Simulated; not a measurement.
# CoPS: one candidate structure

Aim: relax CoPS from this start, structure listed in a database for this formula (P2_13, No. 198), and see where it ends.

Program: an electronic-structure code. Level of theory: DFT PBEsol, scalar-relativistic, plane waves, PAW. These are calculated values, not measurements.

## 1. The structure to begin with

Symmetry: P2_13, No. 198, cubic system. The conventional cell has a = 5.402 Å, b = 5.402 Å, c = 5.402 Å, α = 90.00°, β = 90.00°, γ = 90.00°. Co (site symmetry 3) has 3 P at 2.25 Å and 3 S at 2.27 Å in its first shell of neighbours. P (site symmetry 3) has 1 S at 2.14 Å and 3 Co at 2.25 Å in its first shell of neighbours. Around S (site symmetry 3) lie 1 P at 2.14 Å and 3 Co at 2.27 Å.

Structure file:

```
Co P S
1.0
     5.40164    0.00000    0.00000
     0.00000    5.40164    0.00000
     0.00000    0.00000    5.40164
Co P S
4 4 4
Direct
  0.49753 0.50247 0.00247
  0.50247 0.00247 0.49753
  0.00247 0.49753 0.50247
  0.99753 0.99753 0.99753
  0.88571 0.11429 0.61429
  0.11429 0.61429 0.88571
  0.61429 0.88571 0.11429
  0.38571 0.38571 0.38571
  0.11480 0.88520 0.38520
  0.88520 0.38520 0.11480
  0.38520 0.11480 0.88520
  0.61480 0.61480 0.61480
```

## 2. Quick check of gap, pressure and forces

File input.yaml:

```yaml
crystal:
  lattice:
    - [5.40164128, 0.0, 0.0]
    - [0.0, 5.40164128, 0.0]
    - [0.0, 0.0, 5.40164128]
  atoms:
    - { symbol: Co, position: [0.49753009, 0.50246991, 0.00246991], spin: 3.0 }
    - { symbol: Co, position: [0.50246991, 0.00246991, 0.49753009], spin: 3.0 }
    - { symbol: Co, position: [0.00246991, 0.49753009, 0.50246991], spin: 3.0 }
    - { symbol: Co, position: [0.99753009, 0.99753009, 0.99753009], spin: 3.0 }
    - { symbol: P, position: [0.88571282, 0.11428718, 0.61428718] }
    - { symbol: P, position: [0.11428718, 0.61428718, 0.88571282] }
    - { symbol: P, position: [0.61428718, 0.88571282, 0.11428718] }
    - { symbol: P, position: [0.38571282, 0.38571282, 0.38571282] }
    - { symbol: S, position: [0.11479531, 0.88520469, 0.38520469] }
    - { symbol: S, position: [0.88520469, 0.38520469, 0.11479531] }
    - { symbol: S, position: [0.38520469, 0.11479531, 0.88520469] }
    - { symbol: S, position: [0.61479531, 0.61479531, 0.61479531] }
basis:
  ecutwfc: 420
kpoints:
  mp_grid: { grid: [4, 4, 4] }
hamiltonian:
  xc: pbesol
scf:
  occupations: { method: gaussian, width: 0.1 }
  lower_state_search: "off"
output:
  forces: true
  stress: true
  eigenvalues: true
  populations: true
magnetization:
  spin_polarized: true
```

Command:

```console
$ dft run input.yaml --threads 1 --pin off --max-ram 2560MiB --backend cpu --events-out ev --progress --plain --runs-dir out
```

What it wrote, shortened:

```text
Warning: RAYON_NUM_THREADS=1 ignored (pool sized by the plan → 1); use --threads N
[...]
Pseudopotentials: kind: paw
Pseudopotential: Co, paw, valence charge 17, recommended cutoff 420 eV (normal), Co.paw
Pseudopotential: P, paw, valence charge 5, recommended cutoff 420 eV (normal), P.paw
Pseudopotential: S, paw, valence charge 6, recommended cutoff 420 eV (normal), S.paw
Functional definition: PBEsol
[...]
Crystal: 12 atoms, lattice volume = 157.608 Å³
Basis set: ecut = 420 eV, 3071 PW (Γ), exchange–correlation on 80×80×80 points (8 copies of the dense FFT grid, shifted against one another)
Bands: 75, of which v1, the nominal top of the filled ones, is band 56 counted from 1 (55 counted from 0)
Symmetry: 12 space group operations
Space group: P213 (ITA 198), of the structure as read, at distance tolerance 5.4e-5 Å
[...]
WARN: the starting moments were not kept: the SCF closed with an absolute magnetisation of 2.8e-6 μB, where they sum to 12 μB in size (4 sites). That is at most 0.1 of that sum. Measured as dr2_m measures the in/out step, that magnetisation stands 6.4e-13 eV from none, at or under the [...]
  atom   6  P      0.20193733     0.20193733    -0.20193733
  atom   7  P      0.20193733    -0.20193733     0.20193733
  atom   8  P     -0.20193733    -0.20193733    -0.20193733
[...]
--- Stress (GPa, compression-positive) ---
       -4.957742      -0.000000      -0.000000
       -0.000000      -4.957742      -0.000000
        0.000000       0.000000      -4.957742
  P = ⅓ Tr σ = -4.9577 GPa (-49.577 kbar)
--- Band table (eV; the first three rows and the last of 22) ---
[...]
--- Löwdin populations: 12 sites ---
  site symbol       q [e]    m [muB]
     0     Co     16.5976    -0.0000
     1     Co     16.5976    -0.0000
     2     Co     16.5976    -0.0000
     3     Co     16.5976    -0.0000
     4      P      4.9561     0.0000
     5      P      4.9561     0.0000
     6      P      4.9561     0.0000
     7      P      4.9561     0.0000
     8      S      6.0776    -0.0000
     9      S      6.0776    -0.0000
    10      S      6.0776    -0.0000
    11      S      6.0776    -0.0000
  spilling = 0.013167 (of n_electrons = 112.000000)
```

Run time: 48 s. Hardware: 1 thread of Arm Neoverse V1, shared host; peak memory 0.52 GiB.

Per atom:

| atom | Löwdin electrons |
| --- | --- |
| Co1 | 16.60 |
| Co2 | 16.60 |
| Co3 | 16.60 |
| Co4 | 16.60 |
| P5 | 4.96 |
| P6 | 4.96 |
| P7 | 4.96 |
| P8 | 4.96 |
| S9 | 6.08 |
| S10 | 6.08 |
| S11 | 6.08 |
| S12 | 6.08 |

The Löwdin counts miss 1.48 of the 112 electrons, which the atomic orbitals do not span, so they are no charges.

From the probe: pressure -5.0 GPa, largest force 0.43 eV/Å, gap on this mesh 1.35 eV. Stress or forces are large, so a loose relaxation on a coarse mesh comes first.

(Part 1 of 3 ends here.)
